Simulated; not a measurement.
# CH₆InNSi: reading failed and doubtful runs

3 inputs were typed for CH₆InNSi. Each is run as it stands; the log then has to tell whether the result can be used.

Program: an electronic-structure code, Gaussian basis. Level of theory: the settings change from run to run. These are calculated values, not measurements.

**1. The relaxed structure**

The geometry comes from an earlier relaxation with PBE0-D4 in a triple-zeta def2 set; it is a stationary point, not always the lowest conformer. In takes a core potential in def2 sets; no spin-orbit term is included.

SMILES `N=[C]([SiH3])[InH2]`, 10 atoms, charge 0, spin multiplicity 1.

Atoms are counted from 1 here; the program's logs count them from 0.

Bond lengths: N1–C2 1.274 Å, N1–H5 1.026 Å, C2–Si3 1.886 Å, C2–In4 2.209 Å, Si3–H6 1.485 Å, Si3–H7 1.490 Å, Si3–H8 1.490 Å, In4–H9 1.722 Å, In4–H10 1.737 Å. Angles: C2–N1–H5 113.0°, N1–C2–Si3 118.6°, N1–C2–In4 119.6°, Si3–C2–In4 121.8°, C2–Si3–H6 113.1°, C2–Si3–H7 107.7°, C2–Si3–H8 107.7°, H6–Si3–H7 110.4°, H6–Si3–H8 110.4°, H7–Si3–H8 107.3°, C2–In4–H9 127.7°, C2–In4–H10 108.2°, H9–In4–H10 124.1°.

**2. Try 1**

in.yaml reads:

```yaml
crystal:
  periodic: [false, false, false]
  atoms:
    - {symbol: N, position_ang: [-1.054736, -1.284333, -3.928024]}
    - {symbol: C, position_ang: [-0.481684, -0.263250, -0.969424]}
    - {symbol: Si, position_ang: [0.608674, -3.620547, 1.253541]}
    - {symbol: In, position_ang: [-0.337155, 4.480934, 0.010590]}
    - {symbol: H, position_ang: [-1.177415, 0.923957, -4.714554]}
    - {symbol: H, position_ang: [1.002734, -6.337101, 0.002792]}
    - {symbol: H, position_ang: [-1.209242, -3.242812, 4.484200]}
    - {symbol: H, position_ang: [3.955199, -2.927326, 2.494116]}
    - {symbol: H, position_ang: [0.550117, 5.606739, 3.982503]}
    - {symbol: H, position_ang: [-1.628376, 6.578938, -2.344258]}
basis:
  gaussian: {orbitals: def2-TZVPD, nuclear_model: gaussian}
hamiltonian: {xc: {name: BLYP}}
output: {forces: true}
```

Command:

```sh
> dft run in.yaml --threads 4 --pin off --events-out ev --progress --plain --max-ram 10444MiB
```

Output, cut to the lines that bear on the results:

```text
Functional definition: BLYP
  name "BLYP"
  cite "Becke, Phys. Rev. A 38, 3098 (1988) doi:10.1103/PhysRevA.38.3098"
  cite "Lee, Yang & Parr, Phys. Rev. B 37, 785 (1988) doi:10.1103/PhysRevB.37.785"
[...]
1365 factors; their error is unknown
[...]
mean field -15641.21489641 eV, -574.8040454468 hartree, gradient 2.4e-6 eV, S^2 0.000000; 10 other end points of the search recorded, 0 dependent functions left out
[...]
reference -15641.21569815 eV, -574.8040749103 hartree; 27, 27 occupied and 200, 200 virtual orbitals, 1365 factors
Total energy: -15641.21569815 eV, -574.8040749103 hartree
Atom 0 at    -1.054736    -1.284333    -3.928024 Å, force     0.135527     2.385648     0.564637 eV/Å
Atom 1 at    -0.481684    -0.263250    -0.969424 Å, force    -0.175321    -0.640152    -1.035838 eV/Å
Atom 2 at     0.608674    -3.620547     1.253541 Å, force     0.509417    -0.740122    -0.059526 eV/Å
Atom 3 at    -0.337155     4.480934     0.010590 Å, force    -0.208933     0.418439    -0.256455 eV/Å
Atom 4 at    -1.177415     0.923957    -4.714554 Å, force     0.120705    -1.956211     0.712092 eV/Å
Atom 5 at     1.002734    -6.337101     0.002792 Å, force    -0.220312     1.226050     0.577973 eV/Å
Atom 6 at    -1.209242    -3.242812     4.484200 Å, force     0.239398    -0.078951    -0.487620 eV/Å
Atom 7 at     3.955199    -2.927326     2.494116 Å, force    -0.607409    -0.115820    -0.237325 eV/Å
Atom 8 at     0.550117     5.606739     3.982503 Å, force    -0.049809    -0.079068    -0.239396 eV/Å
Atom 9 at    -1.628376     6.578938    -2.344258 Å, force     0.256736    -0.419812     0.461459 eV/Å
Dipole moment:    -0.052742     1.091610     0.134565 e Å
```

Run time: 8 s. Hardware: 4 threads of AMD EPYC 9R45, shared host; peak memory 0.53 GiB.

**Diagnosis.** It ended without an error, which proves nothing about the input. The geometry is stretched to more than twice its size. The shortest distance is 2.35 Å (N1–H5), against 1.03 Å in the relaxed molecule. Its coordinates are also moved off the relaxed structure (shortest distance 2.35 Å, against 1.03 Å), and have to be restored too. Its energy is no property of the relaxed molecule. To mend it, use the relaxed coordinates.

**3. Try 2**

in.yaml reads:

```yaml
crystal:
  periodic: [false, false, false]
  atoms:
    - {symbol: N, position_ang: [-0.437516, -0.460312, -1.690335]}
    - {symbol: C, position_ang: [-0.124698, -0.161027, -0.492158]}
    - {symbol: Si, position_ang: [0.345753, -1.551957, 0.690726]}
    - {symbol: In, position_ang: [-0.146079, 1.953711, 0.145716]}
    - {symbol: D, position_ang: [-0.677801, 0.359814, -2.257880]}
    - {symbol: H, position_ang: [0.296368, -2.894736, 0.058676]}
    - {symbol: H, position_ang: [-0.582599, -1.491529, 1.854324]}
    - {symbol: H, position_ang: [1.716159, -1.268983, 1.201967]}
    - {symbol: H, position_ang: [0.235884, 2.588969, 1.700386]}
    - {symbol: H, position_ang: [-0.625491, 2.926059, -1.211432]}
basis:
  gaussian: {orbitals: def2-TZVPP}
hamiltonian: {xc: {name: PBE0-DH}}
output: {forces: true}
```

Launched as before.

Output:

```text
Error: YAML parse error: error: line 8 column 16: `D` is not an element symbol (H … Og, case-exact)
  --> <input>:8:16
   |
 6 |     - {symbol: Si, position_ang: [0.345753, -1.551957, 0.690726]}
 7 |     - {symbol: In, position_ang: [-0.146079, 1.953711, 0.145716]}
 8 |     - {symbol: D, position_ang: [-0.677801, 0.359814, -2.257880]}
   |                ^ `D` is not an element symbol (H … Og, case-exact)
 9 |     - {symbol: H, position_ang: [0.296368, -2.894736, 0.058676]}
10 |     - {symbol: H, position_ang: [-0.582599, -1.491529, 1.854324]}
   |
```

Wall time 0.05 s (4 threads of AMD EPYC 9R45, shared host).

**Diagnosis.** Refused before any calculation. An element symbol is wrong. Fix: correct the symbol.

**4. Try 3**

in.yaml reads:

```yaml
crystal:
  periodic: [false, false, false]
  atoms:
    - {symbol: N, position_ang: [-0.425266, -0.483306, -1.690881]}
    - {symbol: C, position_ang: [-0.146480, -0.129690, -0.533805]}
    - {symbol: Si, position_ang: [0.335354, -1.518689, 0.672915]}
    - {symbol: In, position_ang: [-0.185007, 1.942057, 0.187452]}
    - {symbol: H, position_ang: [-0.684094, 0.370003, -2.240654]}
    - {symbol: H, position_ang: [0.289000, -2.907583, 0.054475]}
    - {symbol: H, position_ang: [-0.569085, -1.477551, 1.836188]}
    - {symbol: H, position_ang: [1.731370, -1.249252, 1.248829]}
    - {symbol: H, position_ang: [0.244730, 2.566175, 1.753517]}
    - {symbol: H, position_ang: [-0.649772, 2.876878, -1.236663]}
basis:
  gaussian: {orbitals: "6-311G**"}
hamiltonian: {xc: {name: B3LYP5}}
scf: {lower_state_search: full}
output: {forces: true}
```

Same command.

Output:

```text
Error: <dir> can't be read: No such file or directory (os error 2)
```

Run time: 0.05 s. Hardware: 4 threads of AMD EPYC 9R45, shared host.

**Diagnosis.** The program refused the input before any cycle. Its message: «<dir> can't be read: No such file or directory (os error 2)» The basis set isn't in the library under that name. Remedy: name a listed orbital basis. Its coordinates are also moved off the relaxed structure.

**5. Summary**

```csv
try,level,ended,cause,time
1,BLYP/def2-TZVPD,converged,the geometry is stretched to more than twice its size,8 s
2,PBE0-DH/def2-TZVPP,refused,an element symbol is wrong,0.05 s
3,B3LYP5/6-311G**,refused,the basis set isn't in the library under that name,0.05 s
```

1 converged, 2 refused. A refusal costs next to no computing time. The dangerous case is the input that converges on a wrong geometry, charge, spin, basis or grid: often only a look at the input shows it.
